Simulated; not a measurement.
**BaAlSiH: properties at the relaxed cell**

This session takes BaAlSiH and sets out to relax it again with other functionals.

Computed with an electronic-structure code (DFT PBE, scalar-relativistic, plane waves, PAW, unless a step's input says otherwise).

## Step 1: The structure to begin with

The structure is trigonal, space group P3m1 (No. 156). The conventional cell has a = 4.331 Å, b = 4.331 Å, c = 5.211 Å, α = 90.00°, β = 90.00°, γ = 120.00°. Ba (site symmetry 3m) is surrounded by 3 H at 2.59 Å. Around Al (site symmetry 3m) lie 1 H at 1.74 Å. Around Si (site symmetry 3m) lie 3 Al at 2.53 Å. H (site symmetry 3m) has 1 Al at 1.74 Å as nearest neighbours.

Coordinates:

```cif
data_structure
_symmetry_space_group_name_H-M 'P 1'
_symmetry_Int_Tables_number 1
_cell_length_a 4.3308
_cell_length_b 4.3308
_cell_length_c 5.2105
_cell_angle_alpha 90.000
_cell_angle_beta 90.000
_cell_angle_gamma 120.000
_cell_volume 84.63
loop_
_atom_site_label
_atom_site_type_symbol
_atom_site_fract_x
_atom_site_fract_y
_atom_site_fract_z
_atom_site_occupancy
Ba1 Ba 0.00000 0.00000 0.00214 1
Al1 Al 0.66667 0.33333 0.46553 1
Si1 Si 0.33333 0.66667 0.54411 1
H1 H 0.66667 0.33333 0.13111 1
```

It goes back to an entry of the Materials Project, which need not be the stable form.

It is the result of an earlier relaxation at this level (volume 21.16 Å³/atom; gap on the mesh: 0.78 eV).

## Step 2: Relaxing with PBEsol

input.yaml

```yaml
crystal:
  lattice:
    - [4.3307709203, 0.0, 0.0]
    - [-2.1653854601, 3.7505576349, 0.0]
    - [0.0, 0.0, 5.2105152337]
  atoms:
    - { symbol: Ba, position: [0.0, 0.0, 0.0021449636] }
    - { symbol: Al, position: [0.6666666667, 0.3333333333, 0.4655345696] }
    - { symbol: Si, position: [0.3333333333, 0.6666666667, 0.544113406] }
    - { symbol: H, position: [0.6666666667, 0.3333333333, 0.1311080608] }
basis:
  ecutwfc: 420
kpoints:
  mp_grid: { grid: [6, 6, 6] }
hamiltonian:
  xc: pbesol
scf:
  occupations: { method: gaussian, width: 0.02 }
output:
  forces: true
  stress: true
  eigenvalues: true
relax:
  adjacent_minimum: "off"
  f_tol: 0.005
  max_steps: 50
  cell: { stress_tol: 0.05 }
```

Command:

```sh
$ dft run input.yaml --threads 1 --pin off --max-ram 2560MiB --backend cpu --events-out ev --progress --plain --runs-dir out
```

Output:

```text
Warning: RAYON_NUM_THREADS=1 ignored (pool sized by the plan → 1); use --threads N
Engine: dft, x86_64-unknown-linux-gnu
Pseudopotentials: kind: paw
Pseudopotential: Ba, paw, valence charge 10, recommended cutoff 420 eV (normal), Ba.paw
Pseudopotential: Al, paw, valence charge 3, recommended cutoff 420 eV (normal), Al.paw
Pseudopotential: Si, paw, valence charge 4, recommended cutoff 420 eV (normal), Si.paw
Pseudopotential: H, paw, valence charge 1, recommended cutoff 420 eV (normal), H.paw
Functional definition: PBEsol
  exchange = pbesol_x
  correlation = pbesol_c
Crystal: 4 atoms, lattice volume = 84.633 Å³
Basis set: ecut = 420 eV, 1643 PW (Γ), exchange–correlation on 60×60×72 points (8 copies of the dense FFT grid, shifted against one another)
Bands: 13, of which v1, the nominal top of the filled ones, is band 9 counted from 1 (8 counted from 0)
Symmetry: 6 space group operations
Space group: P3m1 (ITA 156), of the structure as read, at distance tolerance 4.4e-5 Å
k-points: 34 of 216 (time reversal used)
Non-local potential: Ba, projectors of the file, l = 0: 3, l = 1: 2, l = 2: 2, l = 3: 2
Non-local potential: Al, projectors of the file, l = 0: 2, l = 1: 2, l = 2: 1
Non-local potential: Si, projectors of the file, l = 0: 2, l = 1: 2, l = 2: 2
Non-local potential: H, projectors of the file, l = 0: 2, l = 1: 1
PAW form: soft (Blöchl's): semilocal exchange-correlation on the pseudo side does not see the compensation charge
PAW frozen core: Ba, regenerated for the run's functional, and the local potential with it (the file was generated under x = pbe(κ = 0.804, μ = 0.2195149727645171), c = pbe(β = 0.06672455060314922))
PAW frozen core: Al, regenerated for the run's functional, and the local potential with it (the file was generated under x = pbe(κ = 0.804, μ = 0.2195149727645171), c = pbe(β = 0.06672455060314922))
PAW frozen core: Si, regenerated for the run's functional, and the local potential with it (the file was generated under x = pbe(κ = 0.804, μ = 0.2195149727645171), c = pbe(β = 0.06672455060314922))
PAW one-centre angular grid: Ba, 194 points (default); XC on 64 Gauss nodes
PAW one-centre angular grid: Al, 110 points (default); XC on 64 Gauss nodes
PAW one-centre angular grid: Si, 110 points (default); XC on 64 Gauss nodes
PAW one-centre angular grid: H, 110 points (default); XC on 64 Gauss nodes
Initial density: superposition of atomic densities (neutral atoms: chi_scale 0, normalization atom), corrected by the library's trained network
Initial wavefunctions: pseudopotential atomic-orbital guess
Functional: x = pbesol(κ = 0.804, μ = 0.12345679012345678), c = pbesol(β = 0.046)
SCF iter   1: F=—  HF=-7026.204099 eV  |F-HF|=—  |Δ(HF+E_count)|=         —  Δρ=4.65e-3  dr2=2.63e-2  ethr=1.77e-3  ⟨swp⟩=7.7  Hψ=3399  notcnv=0
preconditioner: auto → Resta (q_TF=auto, 2.108 Å⁻¹)  ε∞=3.7  [insulator: Δε(μ)=0.668 eV  Ē_g=9.771 eV  σ=0.020 eV  W_gap=1.00  n_scr=20 (ndim 8)  ℏωp=16.1 eV  f_vac=0.000  D(μ)=0.00/eV (n_scr^D=0)  ε∞_Penn≈3.7]
SCF iter   2: F=—  HF=-7026.197232 eV  |F-HF|=—  |Δ(HF+E_count)|=   6.87e-3  Δρ=2.22e-3  dr2=5.81e-3  ethr=1.46e-4  ⟨swp⟩=2.3  Hψ=862  notcnv=0
SCF iter   3: F=—  HF=-7026.195826 eV  |F-HF|=—  |Δ(HF+E_count)|=   1.41e-3  Δρ=3.04e-4  dr2=9.59e-5  ethr=3.23e-5  ⟨swp⟩=3.0  Hψ=794  notcnv=0
SCF iter   4: F=—  HF=-7026.195819 eV  |F-HF|=—  |Δ(HF+E_count)|=   6.64e-6  Δρ=9.06e-5  dr2=1.46e-5  ethr=5.33e-7  ⟨swp⟩=2.4  Hψ=661  notcnv=0
SCF iter   5: F=—  HF=-7026.195817 eV  |F-HF|=—  |Δ(HF+E_count)|=   1.99e-6  Δρ=1.67e-5  dr2=3.19e-7  ethr=8.11e-8  ⟨swp⟩=2.1  Hψ=616  notcnv=0
SCF iter   6: F=-7026.195817 eV  HF=-7026.195817 eV  |F-HF|=1.07e-9  |Δ(HF+E_count)|=   1.18e-7  Δρ=3.75e-6  dr2=1.57e-8  ethr=5.56e-10  ⟨swp⟩=5.1  Hψ=2236  notcnv=0
SCF 1 converged in 6 iterations: F = -7026.195817 eV  dr2 = 1.57e-8
relax step   1: F+E_penalty+E_count = -7026.19581716 eV  Δ(F+E_penalty+E_count) = +0.000e0 eV  max|allowed force component| = 5.806e-2 eV/Å  Δτ_max = 0.0000 Å  P = -1.825 GPa  Ω = 84.633 Å³  (6 SCF iters, dr2 threshold 1.00e-7 eV, accepted)
Crystal: 4 atoms, lattice volume = 78.361 Å³
Basis set: ecut = 420 eV, 1499 PW (Γ), exchange–correlation on 60×60×72 points (8 copies of the dense FFT grid, shifted against one another)
Initial density: handed on by an earlier stage of this run
Initial wavefunctions: those handed on with the density
iter 1 solved again at ethr=3.46e-4 eV; its pass at ethr=3.10e-3 eV (dr2=6.23e-2 eV) is discarded
SCF iter   1: F=—  HF=-7026.183111 eV  |F-HF|=—  |Δ(HF+E_count)|=         —  Δρ=5.04e-3  dr2=6.32e-2  ethr=3.46e-4  ⟨swp⟩=1.3  Hψ=3860  notcnv=0
preconditioner: auto → Resta (q_TF=auto, 2.135 Å⁻¹)  ε∞=3.9  [insulator: Δε(μ)=0.272 eV  Ē_g=9.886 eV  σ=0.020 eV  W_gap=1.00  n_scr=20 (ndim 8)  ℏωp=16.8 eV  f_vac=0.000  D(μ)=0.00/eV (n_scr^D=0)  ε∞_Penn≈3.9]
SCF iter   2: F=—  HF=-7026.166729 eV  |F-HF|=—  |Δ(HF+E_count)|=   1.64e-2  Δρ=2.27e-3  dr2=1.02e-2  ethr=3.46e-4  ⟨swp⟩=2.5  Hψ=687  notcnv=0
SCF iter   3: F=—  HF=-7026.163850 eV  |F-HF|=—  |Δ(HF+E_count)|=   2.88e-3  Δρ=4.82e-4  dr2=1.55e-4  ethr=5.64e-5  ⟨swp⟩=2.9  Hψ=783  notcnv=0
SCF iter   4: F=—  HF=-7026.163831 eV  |F-HF|=—  |Δ(HF+E_count)|=   1.93e-5  Δρ=5.36e-5  dr2=2.40e-6  ethr=8.59e-7  ⟨swp⟩=2.2  Hψ=651  notcnv=0
SCF iter   5: F=-7026.163831 eV  HF=-7026.163831 eV  |F-HF|=2.65e-8  |Δ(HF+E_count)|=   1.87e-7  Δρ=1.23e-5  dr2=1.23e-7  ethr=2.22e-9  ⟨swp⟩=7.6  Hψ=2847  notcnv=0
SCF 2 converged in 5 iterations: F = -7026.163831 eV  dr2 = 1.23e-7
relax step   2: F+E_penalty+E_count = -7026.16383124 eV  Δ(F+E_penalty+E_count) = +3.199e-2 eV  max|allowed force component| = 5.407e-1 eV/Å  Δτ_max = 0.0861 Å  P = +2.110 GPa  Ω = 78.361 Å³  energy of the carried Pulay correction = +1.500e-3 eV  (5 SCF iters, dr2 threshold 4.00e-7 eV, rejected (line search))
Crystal: 4 atoms, lattice volume = 81.335 Å³
Basis set: ecut = 420 eV, 1583 PW (Γ), exchange–correlation on 60×60×72 points (8 copies of the dense FFT grid, shifted against one another)
iter 1 solved again at ethr=7.53e-4 eV; its pass at ethr=3.10e-3 eV (dr2=1.36e-1 eV) is discarded
SCF iter   1: F=—  HF=-7026.246172 eV  |F-HF|=—  |Δ(HF+E_count)|=         —  Δρ=6.34e-3  dr2=1.35e-1  ethr=7.53e-4  ⟨swp⟩=1.0  Hψ=3810  notcnv=0
preconditioner: auto → Resta (q_TF=auto, 2.122 Å⁻¹)  ε∞=3.8  [insulator: Δε(μ)=0.913 eV  Ē_g=9.842 eV  σ=0.020 eV  W_gap=1.00  n_scr=20 (ndim 8)  ℏωp=16.5 eV  f_vac=0.000  D(μ)=0.00/eV (n_scr^D=0)  ε∞_Penn≈3.8]
SCF iter   2: F=—  HF=-7026.211974 eV  |F-HF|=—  |Δ(HF+E_count)|=   3.42e-2  Δρ=2.75e-3  dr2=2.02e-2  ethr=7.50e-4  ⟨swp⟩=2.5  Hψ=666  notcnv=0
SCF iter   3: F=—  HF=-7026.206576 eV  |F-HF|=—  |Δ(HF+E_count)|=   5.40e-3  Δρ=6.48e-4  dr2=3.01e-4  ethr=1.12e-4  ⟨swp⟩=2.9  Hψ=774  notcnv=0
SCF iter   4: F=—  HF=-7026.206603 eV  |F-HF|=—  |Δ(HF+E_count)|=   2.78e-5  Δρ=7.37e-5  dr2=6.95e-6  ethr=1.67e-6  ⟨swp⟩=2.2  Hψ=627  notcnv=0
SCF iter   5: F=—  HF=-7026.206631 eV  |F-HF|=—  |Δ(HF+E_count)|=   2.81e-5  Δρ=1.84e-5  dr2=2.47e-7  ethr=3.86e-8  ⟨swp⟩=2.4  Hψ=710  notcnv=0
SCF iter   6: F=—  HF=-7026.206631 eV  |F-HF|=—  |Δ(HF+E_count)|=   4.81e-7  Δρ=3.44e-6  dr2=9.30e-9  ethr=1.37e-9  ⟨swp⟩=2.7  Hψ=701  notcnv=0
SCF iter   7: F=—  HF=-7026.206631 eV  |F-HF|=—  |Δ(HF+E_count)|=   4.95e-9  Δρ=4.67e-7  dr2=1.62e-10  ethr=5.17e-11  ⟨swp⟩=2.8  Hψ=717  notcnv=0
SCF iter   8: F=-7026.206631 eV  HF=-7026.206631 eV  |F-HF|=0.00e0  |Δ(HF+E_count)|=  1.26e-10  Δρ=7.30e-8  dr2=4.07e-12  ethr=1.00e-12  ⟨swp⟩=4.9  Hψ=1570  notcnv=0
SCF 3 converged in 8 iterations: F = -7026.206631 eV  dr2 = 4.07e-12
relax step   3: F+E_penalty+E_count = -7026.20663092 eV  Δ(F+E_penalty+E_count) = -1.081e-2 eV  max|allowed force component| = 2.933e-1 eV/Å  Δτ_max = 0.0672 Å  P = +0.047 GPa  Ω = 81.335 Å³  energy of the carried Pulay correction = +7.743e-4 eV  (8 SCF iters, accepted)
[... 9 lines left out ...]
relax step   4: F+E_penalty+E_count = -7026.21800437 eV  Δ(F+E_penalty+E_count) = -1.137e-2 eV  max|allowed force component| = 6.845e-2 eV/Å  Δτ_max = 0.0550 Å  P = -0.138 GPa  Ω = 81.393 Å³  energy of the carried Pulay correction = +7.604e-4 eV  (5 SCF iters, dr2 threshold 4.00e-7 eV, accepted)
[... 8 lines left out ...]
relax step   5: F+E_penalty+E_count = -7026.21897344 eV  Δ(F+E_penalty+E_count) = -9.691e-4 eV  max|allowed force component| = 2.754e-2 eV/Å  Δτ_max = 0.0139 Å  P = -0.061 GPa  Ω = 81.278 Å³  energy of the carried Pulay correction = +7.880e-4 eV  (4 SCF iters, dr2 threshold 2.93e-7 eV, accepted)
[... 8 lines left out ...]
relax step   6: F+E_penalty+E_count = -7026.21912195 eV  Δ(F+E_penalty+E_count) = -1.485e-4 eV  max|allowed force component| = 1.536e-2 eV/Å  Δτ_max = 0.0053 Å  P = +0.017 GPa  Ω = 81.144 Å³  energy of the carried Pulay correction = +8.202e-4 eV  (4 SCF iters, dr2 threshold 4.74e-8 eV, accepted)
[... 7 lines left out ...]
relax step   7: F+E_penalty+E_count = -7026.21914260 eV  Δ(F+E_penalty+E_count) = -2.065e-5 eV  max|allowed force component| = 5.125e-3 eV/Å  Δτ_max = 0.0013 Å  P = +0.003 GPa  Ω = 81.148 Å³  energy of the carried Pulay correction = +8.193e-4 eV  (3 SCF iters, dr2 threshold 1.48e-8 eV, accepted)
[... 7 lines left out ...]
relax step   8: F+E_penalty+E_count = -7026.21914567 eV  Δ(F+E_penalty+E_count) = -3.066e-6 eV  max|allowed force component| = 1.486e-4 eV/Å  Δτ_max = 0.0006 Å  P = -0.000 GPa  Ω = 81.146 Å³  energy of the carried Pulay correction = +8.196e-4 eV  (4 SCF iters, dr2 threshold 1.64e-9 eV, accepted)
Initial wavefunctions: pseudopotential atomic-orbital guess (no wavefunctions were taken with the density)
iter 1 solved again at ethr=3.07e-7 eV; its pass at ethr=3.10e-3 eV (dr2=5.53e-5 eV) is discarded
SCF iter   1: F=—  HF=-7026.218459 eV  |F-HF|=—  |Δ(HF+E_count)|=         —  Δρ=5.08e-5  dr2=2.08e-7  ethr=3.07e-7  ⟨swp⟩=3.2  Hψ=4654  notcnv=0
SCF iter   2: F=—  HF=-7026.218459 eV  |F-HF|=—  |Δ(HF+E_count)|=   2.34e-7  Δρ=2.61e-5  dr2=5.20e-8  ethr=1.16e-9  ⟨swp⟩=2.1  Hψ=707  notcnv=0
SCF iter   3: F=—  HF=-7026.218459 eV  |F-HF|=—  |Δ(HF+E_count)|=   3.11e-7  Δρ=1.38e-6  dr2=6.98e-10  ethr=2.89e-10  ⟨swp⟩=2.1  Hψ=599  notcnv=0
SCF iter   4: F=—  HF=-7026.218459 eV  |F-HF|=—  |Δ(HF+E_count)|=  5.26e-10  Δρ=3.61e-7  dr2=8.34e-11  ethr=3.88e-12  ⟨swp⟩=2.3  Hψ=617  notcnv=0
SCF iter   5: F=-7026.218459 eV  HF=-7026.218459 eV  |F-HF|=0.00e0  |Δ(HF+E_count)|=  1.46e-11  Δρ=4.55e-8  dr2=1.48e-12  ethr=1.00e-12  ⟨swp⟩=4.1  Hψ=1496  notcnv=0
SCF 9 converged in 5 iterations: F = -7026.218459 eV  dr2 = 1.48e-12
relax step   9: F+E_penalty+E_count = -7026.21845928 eV  Δ(F+E_penalty+E_count) = +6.864e-4 eV  max|allowed force component| = 2.575e-4 eV/Å  Δτ_max = 0.0000 Å  P = -0.012 GPa  Ω = 81.146 Å³  stress off target by 1.32e-2 GPa  SCF on the basis re-selected at this cell (its energy is not comparable with the rows above)  (5 SCF iters)
basis re-selected at this cell: Δ(F+E_penalty+E_count) = +6.864e-4 eV, ΔP = -0.012 GPa vs the last step (what re-selecting the basis moved, of the pressure what is left beyond the Pulay correction that the steps carried, after the strain that the cell walked since its last selection, with what the two solves' SCF thresholds leave and, on support functions, any second-order correction that the steps lacked; it is no measure of the basis error at this ecutwfc). This SCF's stress stands 1.32e-2 GPa from its target on what of the cell is left free (relax.cell.stress_tol is 5.00e-2 GPa) and its largest allowed force component is 2.57e-4 eV/Å (relax.f_tol is 5.00e-3 eV/Å): within both
SCF converged after 5 iterations
Free energy (F): -7026.218459 eV
Harris-Foulkes:  -7026.218459 eV  (|F-HF|=0.00e0)
Internal energy: -7026.218459 eV  (E = F + TS)
E sigma→0 (E₀):  -7026.218459 eV
Fermi energy:    7.583341 eV
--- Per-component energies (eV) ---
  E_band       = -32.524596
  E_kinetic    = 245.523279
  E_local      = -305.991816  (includes V_loc(G=0)·N_el)
  E_nonlocal   = 96.219729
  E_hartree    = 99.571206
  E_xc         = -270.170830
  E_vxc        = -223.701650  (∫ρ·V_xc dr)
  E_paw        = -6094.707921  (= ΣΔE_a)
  E_vpaw       = -43.715362  (= ΣTr[D̂ρ^β])
  E_aug_tail   = -0.001186  (compensation charges beyond the density's cutoff)
  E_ewald      = -796.863052
  E_core_change = 0.202133  (= ΣΔE_core)
  E_smearing   = -0.000000  (= −TS)
  E_closure    = 0.000000  (closes the sum)
  Σ components = -7026.218459   (vs F -7026.218459, Δ=0.00e0)
--- Forces (eV/Å), atoms counted from 1 ---
  atom   1  Ba    -0.00000000     0.00000000    -0.00005193
  atom   2  Al     0.00000000    -0.00000000     0.00015499
  atom   3  Si    -0.00000000     0.00000000     0.00015456
  atom   4  H     -0.00000000     0.00000000    -0.00025745
  max |Σ_I F_I| component: 1.63e-7 eV/Å
--- Stress (GPa, compression-positive) ---
       -0.011790       0.000000      -0.000000
        0.000000      -0.011790       0.000000
       -0.000000       0.000000      -0.013213
  P = ⅓ Tr σ = -0.0123 GPa (-0.123 kbar)
--- Band table (eV; the first three rows and the last of 34) ---
  k-point 0: bands = ["-19.7774", "-5.2086", "-4.7915", "-4.7915", "-1.6025", "3.2527", "6.5413", "6.6333", "6.6333", "8.5099", "10.2753", "10.2753", "11.5404"]
  k-point 1: bands = ["-19.7762", "-5.3035", "-4.7885", "-4.7885", "-1.3672", "2.9892", "6.6915", "6.7113", "6.7113", "8.6640", "9.7274", "9.7274", "10.9603"]
  k-point 2: bands = ["-19.7737", "-5.4731", "-4.7824", "-4.7824", "-0.8531", "2.4206", "6.8925", "6.8925", "7.0376", "9.0186", "9.1441", "9.1441", "10.1355"]
  k-point 33: bands = ["-19.7104", "-5.3743", "-5.2136", "-5.1697", "0.4209", "1.4184", "4.2714", "5.0158", "6.8085", "10.3587", "11.3605", "11.7159", "12.1135"]
--- Relaxed structure (8 steps of the walk, 7 accepted, 1 SCFs on fresh bases) ---
  F+E_penalty+E_count = -7026.21845928 eV   max|allowed force component| = 2.575e-4 eV/Å   (the final SCF, on the basis selected at the relaxed cell)
  cell:  # Å, volume = 81.1464 Å³
    - [4.301268329573964, -2.8671009762688384e-11, -2.7899264702079648e-18]
    - [-2.150634164762152, 3.725007641918845, -2.789926470272388e-18]
    - [-3.3566666632139907e-18, -5.813917204759323e-18, 5.064605930021468]
  atoms:
    - { symbol: Ba, position: [-3.2257646816765534e-17, -1.837985900733454e-17, 0.004926724962551469] }
    - { symbol: Al, position: [0.6666666666666664, 0.3333333333333332, 0.46938073768854294] }
    - { symbol: Si, position: [0.3333333333333332, 0.6666666666666666, 0.5439489505462906] }
    - { symbol: H, position: [0.6666666666666664, 0.3333333333333332, 0.12464458680261495] }
```

It took 32 s on 1 thread of Intel Xeon Platinum 8375C at 2.90GHz (Ice Lake), shared host; peak memory 0.47 GiB.

Relaxation path:

| step | E - E(step 1) (eV/cell) | largest force component (eV/Å) | pressure (GPa) | volume (Å³) |
| --- | --- | --- | --- | --- |
| 1 | 0.0000 | 0.0581 | -1.83 | 84.63 |
| 2 | 0.0320 | 0.5407 | 2.11 | 78.36 |
| 3 | -0.0108 | 0.2933 | 0.05 | 81.34 |
| 4 | -0.0222 | 0.0684 | -0.14 | 81.39 |
| 5 | -0.0232 | 0.0275 | -0.06 | 81.28 |
| 6 | -0.0233 | 0.0154 | 0.02 | 81.14 |
| 7 | -0.0233 | 0.0051 | 0.00 | 81.15 |
| 8 | -0.0233 | 0.0001 | 0.00 | 81.15 |
| 9 | -0.0226 | 0.0003 | -0.01 | 81.15 |

Step 1 is the start. Step 9 repeats the geometry before it on a plane-wave basis chosen anew for that cell, so its energy need not be comparable with the rows above. Step 2 was tried and not accepted.

|  | before | after | change |
| --- | --- | --- | --- |
| a (Å) | 4.331 | 4.301 | -0.7 % |
| b (Å) | 4.331 | 4.301 | -0.7 % |
| c (Å) | 5.211 | 5.065 | -2.8 % |
| volume (Å³/atom) | 21.16 | 20.29 | -4.1 % |
| shortest distance (Å) | 1.743 | 1.746 | +0.2 % |
| space group (0.01 Å) | P3m1 | P3m1 | same |

Forces and stress were held to the start's 6 operations: a distortion of lower symmetry was not tested.

## Step 3: A further run, with the input changed

input.yaml

```yaml
crystal:
  lattice:
    - [4.3012683296, 0.0, 0.0]
    - [-2.1506341648, 3.7250076419, 0.0]
    - [0.0, 0.0, 5.06460593]
  atoms:
    - { symbol: Ba, position: [0.0, 0.0, 0.004926725] }
    - { symbol: Al, position: [0.6666666667, 0.3333333333, 0.4693807377] }
    - { symbol: Si, position: [0.3333333333, 0.6666666667, 0.5439489505] }
    - { symbol: H, position: [0.6666666667, 0.3333333333, 0.1246445868] }
basis:
  ecutwfc: 420
kpoints:
  mp_grid: { grid: [6, 6, 6] }
hamiltonian:
  xc: pbesol
scf:
  occupations: { method: fixed }
  max_iter: 60
output:
  forces: true
  eigenvalues: true
  stress: true
```

Command:

```sh
$ dft run input.yaml --threads 1 --pin off --max-ram 2560MiB --backend cpu --events-out ev --progress --plain --runs-dir out
```

Output, cut to the lines that bear on the results:

```text
Warning: RAYON_NUM_THREADS=1 ignored (pool sized by the plan → 1); use --threads N
[...]
Pseudopotentials: kind: paw
Pseudopotential: Ba, paw, valence charge 10, recommended cutoff 420 eV (normal), Ba.paw
Pseudopotential: Al, paw, valence charge 3, recommended cutoff 420 eV (normal), Al.paw
Pseudopotential: Si, paw, valence charge 4, recommended cutoff 420 eV (normal), Si.paw
Pseudopotential: H, paw, valence charge 1, recommended cutoff 420 eV (normal), H.paw
[...]
  atom   3  Si    -0.00000000    -0.00000000     0.00013240
  atom   4  H     -0.00000000    -0.00000000    -0.00025278
[...]
--- Stress (GPa, compression-positive) ---
       -0.011807       0.000000      -0.000000
        0.000000      -0.011807      -0.000000
       -0.000000      -0.000000      -0.013251
  P = ⅓ Tr σ = -0.0123 GPa (-0.123 kbar)
--- Band table (eV; the first three rows and the last of 34) ---
  k-point 0: bands = ["-19.7774", "-5.2086", "-4.7915", "-4.7915", "-1.6025", "3.2527", "6.5413", "6.6333", "6.6333", "8.5099", "10.2753", "10.2753", "11.5404"]
[...]
```

Run time: 3.3 s. Hardware: 1 thread of Intel Xeon Platinum 8375C at 2.90GHz (Ice Lake), shared host; peak memory 0.42 GiB.

## Step 4: Can this result be trusted?

The run converged and reported no error. That alone doesn't make the input a sound one.

Fixed occupations are right only where a gap separates filled from empty bands at every k-point. This system has one (0.66 eV on the mesh), so they are sound here.

The occupations need no remedy; a run with other occupations serves as a check.

```csv
run,ending,energy change,pressure (GPa),gap (eV),force (eV/Å),cycles,time
step 2,converged,0,0.0,0.66,0.00,-,32 s
altered,converged,0.0 meV/atom (σ→0),0.0,0.66,0.00,6,3.3 s
```


[end of part 1 of 2]
